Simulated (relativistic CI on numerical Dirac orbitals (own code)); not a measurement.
# Gd XL (Gd³⁹⁺): levels and lines, part 2 of 2

What are the lowest levels and the strongest lines of Gd³⁹⁺? One CI run answers it; runs with one setting changed show what the result hangs on.

Calculated with an in-house relativistic CI code, version 2; Dirac-Coulomb-Breit CI, KLI orbitals optimised for each configuration. The steps go on from the part before.

### Step 3. Without the Breit term

The run's settings:

```ini
atom Gd  Z=64  charge=39  electrons=25
nucleus A=158  rms_radius_fm=5.1569
hamiltonian dirac-coulomb  breit=off  qed=on  c_scale=1
orbitals kli  potential=per-configuration
slater_scale 1
correlation none
mixing on
configurations
  [Ar] 3d7
  [Ne] 3s2 3p5 3d8
  [Ne] 3s2 3p4 3d9
  [Ne] 3s 3p6 3d8
  [Ne] 3p6 3d9
  [Ne] 3s 3p5 3d9
  [Ar] 3d6 4s
  [Ar] 3d6 4p
  [Ne] 3s2 3p4 3d8 4s
  [Ar] 3d6 4d
  [Ne] 3s2 3p4 3d8 4p
  [Ne] 3s2 3p5 3d7 4s
  [Ar] 3d6 4f
  [Ne] 3s2 3p5 3d7 4p
  [Ar] 3d5 4s2
  [Ne] 3s 3p6 3d7 4s
end
```

Main fields:

```text
status: converged
levels [i, E_cm, J2, conf, term, w_term, w_jj]:
  - [0, 0, 9, "3s2 3p6 3d7", "4F", 0.6455, 0.9694]
  - [1, 77050.697, 3, "3s2 3p6 3d7", "2P", 0.4953, 0.9786]
  - [2, 115647.86, 5, "3s2 3p6 3d7", "2D", 0.4916, 0.9264]
  - [3, 253717.08, 7, "3s2 3p6 3d7", "4F", 0.8817, 0.9817]
  - [4, 310762.29, 9, "3s2 3p6 3d7", "2G", 0.3452, 0.9596]
  - [5, 314325.56, 3, "3s2 3p6 3d7", "4F", 0.3624, 0.9799]
  - [6, 329068.06, 5, "3s2 3p6 3d7", "4P", 0.6016, 0.9442]
  - [7, 341647.24, 1, "3s2 3p6 3d7", "4P", 0.5183, 0.9954]
  - [8, 371123.1, 11, "3s2 3p6 3d7", "2H", 0.9999, 0.9999]
  - [9, 401193.16, 7, "3s2 3p6 3d7", "2G", 0.5367, 0.9394]
  - [10, 440513.08, 5, "3s2 3p6 3d7", "2F", 0.6871, 0.9448]
  - [11, 542893.13, 3, "3s2 3p6 3d7", "2D", 0.7736, 0.8235]
  - [12, 563314.69, 5, "3s2 3p6 3d7", "4F", 0.5491, 0.9587]
  - [13, 589551.54, 3, "3s2 3p6 3d7", "4P", 0.34, 0.8507]
  - [14, 622260.88, 1, "3s2 3p6 3d7", "2P", 0.5177, 0.9955]
  - [15, 630428.15, 9, "3s2 3p6 3d7", "2H", 0.6147, 0.9888]
  - "... 184 more rows left out ..."
n_levels_all: 2750
total_energy [Ha]: -10203.718077
configurations [conf, odd, states, E_av_cm, breit_Ha, qed_Ha, corr_Ha]:
  - ["3s2 3p6 3d7", 0, 120, 419942, 9.763, 6.917, "-"]
  - ["3s2 3p5 3d8", 1, 270, 3.38182e+06, 9.687, 6.908, "-"]
  - ["3s2 3p4 3d9", 0, 150, 6.39742e+06, 9.614, 6.899, "-"]
  - ["3s 3p6 3d8", 0, 90, 5.70989e+06, 9.716, 6.825, "-"]
  - ["3p6 3d9", 0, 10, 1.10723e+07, 9.673, 6.733, "-"]
  - ["3s 3p5 3d9", 1, 120, 8.66008e+06, 9.642, 6.816, "-"]
  - ["3s2 3p6 3d6 4s", 0, 420, 9.89335e+06, 9.738, 6.952, "-"]
  - ["3s2 3p6 3d6 4p", 1, 1260, 1.07615e+07, 9.746, 6.923, "-"]
  - ["3s2 3p4 3d8 4s", 0, 1350, 1.57446e+07, 9.582, 6.934, "-"]
  - ["3s2 3p6 3d6 4d", 0, 2100, 1.18635e+07, 9.718, 6.92, "-"]
  - ["3s2 3p4 3d8 4p", 1, 4050, 1.66165e+07, 9.591, 6.905, "-"]
  - ["3s2 3p5 3d7 4s", 1, 1440, 1.27918e+07, 9.658, 6.943, "-"]
  - ["3s2 3p6 3d6 4f", 1, 2940, 1.28341e+07, 9.701, 6.92, "-"]
  - ["3s2 3p5 3d7 4p", 0, 4320, 1.36619e+07, 9.667, 6.914, "-"]
  - "... 2 more rows left out ..."
ionisation_energy [eV]: 2941.97
```

It took 1.5 s on 1 thread, shared host.

How the levels moved (cm⁻¹, from the main run's lowest level):

```
                           level  main run     shift
             3d7 [3d5/2^3] J=3/2     82223   -5172.6
             3d7 [3d5/2^3] J=5/2    120375   -4727.3
                       3d7 4F7/2    249438   +4279.5
     3d7 [3d3/2^3 3d5/2^4] J=9/2    303284   +7478.6
     3d7 [3d3/2^3 3d5/2^4] J=3/2    313278   +1047.9
     3d7 [3d3/2^3 3d5/2^4] J=5/2    326373   +2695.0
     3d7 [3d3/2^3 3d5/2^4] J=1/2    339654   +1993.6
                      3d7 2H11/2    359681  +11442.2
3d7 [3d3/2^3 3d5/2^4] J=7/2 (ii)    394657   +6536.5
3d7 [3d3/2^3 3d5/2^4] J=5/2 (ii)    437518   +2994.6
                       3d7 2D3/2    541122   +1771.3
     3d7 [3d3/2^2 3d5/2^5] J=5/2    554369   +8945.2
```

### Step 4. One common potential

Changes to the settings of step 3:

```diff
@@ -2,4 +2,4 @@
 nucleus A=158  rms_radius_fm=5.1569
-hamiltonian dirac-coulomb  breit=off  qed=on  c_scale=1
-orbitals kli  potential=per-configuration
+hamiltonian dirac-coulomb  breit=on  qed=on  c_scale=1
+orbitals kli  potential=mean
 slater_scale 1
```

Main fields:

```text
status: converged
levels [i, E_cm, J2, conf, term, w_term, w_jj]:
  - [0, 0, 9, "3s2 3p6 3d7", "4F", 0.6522, 0.9668]
  - [1, 82197.242, 3, "3s2 3p6 3d7", "2P", 0.4948, 0.9779]
  - [2, 120356.66, 5, "3s2 3p6 3d7", "2D", 0.4887, 0.9216]
  - [3, 249528.41, 7, "3s2 3p6 3d7", "4F", 0.8841, 0.9805]
  - [4, 303354.29, 9, "3s2 3p6 3d7", "2G", 0.353, 0.9562]
  - [5, 313352.17, 3, "3s2 3p6 3d7", "4F", 0.3661, 0.9788]
  - [6, 326447.19, 5, "3s2 3p6 3d7", "4P", 0.5991, 0.9409]
  - [7, 339719.07, 1, "3s2 3p6 3d7", "4P", 0.5208, 0.9951]
  - [8, 359742.06, 11, "3s2 3p6 3d7", "2H", 0.9999, 0.9999]
  - [9, 394715.21, 7, "3s2 3p6 3d7", "2G", 0.5419, 0.9365]
  - [10, 437547.02, 5, "3s2 3p6 3d7", "2F", 0.6933, 0.9429]
  - [11, 541169.3, 3, "3s2 3p6 3d7", "2D", 0.7342, 0.7771]
  - "... 188 more rows left out ..."
n_levels_all: 2750
total_energy [Ha]: -10193.92438
configurations [conf, odd, states, E_av_cm, breit_Ha, qed_Ha, corr_Ha]:
  - ["3s2 3p6 3d7", 0, 120, 413797, 9.761, 6.918, "-"]
  - ["3s2 3p5 3d8", 1, 270, 3.35831e+06, 9.687, 6.908, "-"]
  - ["3s2 3p4 3d9", 0, 150, 6.35867e+06, 9.615, 6.898, "-"]
  - ["3s 3p6 3d8", 0, 90, 5.69367e+06, 9.719, 6.826, "-"]
  - ["3p6 3d9", 0, 10, 1.10495e+07, 9.683, 6.733, "-"]
  - ["3s 3p5 3d9", 1, 120, 8.62878e+06, 9.647, 6.816, "-"]
  - ["3s2 3p6 3d6 4s", 0, 420, 9.89621e+06, 9.708, 6.949, "-"]
  - ["3s2 3p6 3d6 4p", 1, 1260, 1.07664e+07, 9.718, 6.92, "-"]
  - ["3s2 3p4 3d8 4s", 0, 1350, 1.57027e+07, 9.556, 6.93, "-"]
  - ["3s2 3p6 3d6 4d", 0, 2100, 1.18608e+07, 9.689, 6.917, "-"]
  - ["3s2 3p4 3d8 4p", 1, 4050, 1.65769e+07, 9.567, 6.901, "-"]
  - ["3s2 3p5 3d7 4s", 1, 1440, 1.27715e+07, 9.63, 6.939, "-"]
  - ["3s2 3p6 3d6 4f", 1, 2940, 1.2829e+07, 9.668, 6.917, "-"]
  - ["3s2 3p5 3d7 4p", 0, 4320, 1.36437e+07, 9.641, 6.911, "-"]
  - "... 2 more rows left out ..."
```

Wall time 1.5 s (1 thread, shared host).

How the levels moved (cm⁻¹, from the main run's lowest level):

```
                           level  main run   shift
             3d7 [3d5/2^3] J=3/2     82223   -26.0
             3d7 [3d5/2^3] J=5/2    120375   -18.5
                       3d7 4F7/2    249438   +90.8
     3d7 [3d3/2^3 3d5/2^4] J=9/2    303284   +70.6
     3d7 [3d3/2^3 3d5/2^4] J=3/2    313278   +74.5
     3d7 [3d3/2^3 3d5/2^4] J=5/2    326373   +74.2
     3d7 [3d3/2^3 3d5/2^4] J=1/2    339654   +65.4
                      3d7 2H11/2    359681   +61.1
3d7 [3d3/2^3 3d5/2^4] J=7/2 (ii)    394657   +58.5
3d7 [3d3/2^3 3d5/2^4] J=5/2 (ii)    437518   +28.5
                       3d7 2D3/2    541122   +47.5
     3d7 [3d3/2^2 3d5/2^5] J=5/2    554369  +160.8
```

### Step 5. The runs side by side

What follows sums up all 2 parts.

| run | time | mean size of shift, levels followed (cm⁻¹) | lowest level | ionisation energy (eV) |
| --- | --- | --- | --- | --- |
| main run | 1.8 s | 0 | 3d7 [3d5/2^3] J=9/2 | 2940.8 |
| without the Breit term | 1.5 s | 4924 | 3d7 [3d5/2^3] J=9/2 | 2942.0 |
| one common potential | 1.5 s | 64.7 | 3d7 [3d5/2^3] J=9/2 | - |

The tabulated theoretical ionisation energy (NIST) is 2941 eV.

### Step 6. Summary of results

```
                                                                         quantity                                                       value
                                                                     lowest level                                         3d7 [3d5/2^3] J=9/2
                                                                 first excitation                             3d7 [3d5/2^3] J=3/2, 82223 cm⁻¹
                                                 lowest level of the other parity                                  3p5 3d8 4G°11/2, 309.78 eV
                                                              levels in the model                                                        2750
fastest E1 line (by rate) to the lowest level among the lowest 200 of 2750 levels  0.9771 nm, from 3d6 4p [3d3/2^3 3d5/2^3 4p1/2] J=9/2° (ii)
                                                                ionisation energy                                                   2940.8 eV
                                  ionisation energy, tabulated theoretical (NIST)                                                     2941 eV
```

**Reading.** 3d7 [3d5/2^3] J=9/2 comes out lowest; its LS label holds 65 % and its jj label 97 %; over the low levels the means are 58 and 94 %, so jj coupling describes them better. The ionisation energy agrees with the tabulated theoretical value within its uncertainty of 4 eV. Of the changes tried, the run «without the Breit term» moves the low levels most, by 4924 cm⁻¹ on average. Lifetimes count radiative decay inside the model alone.
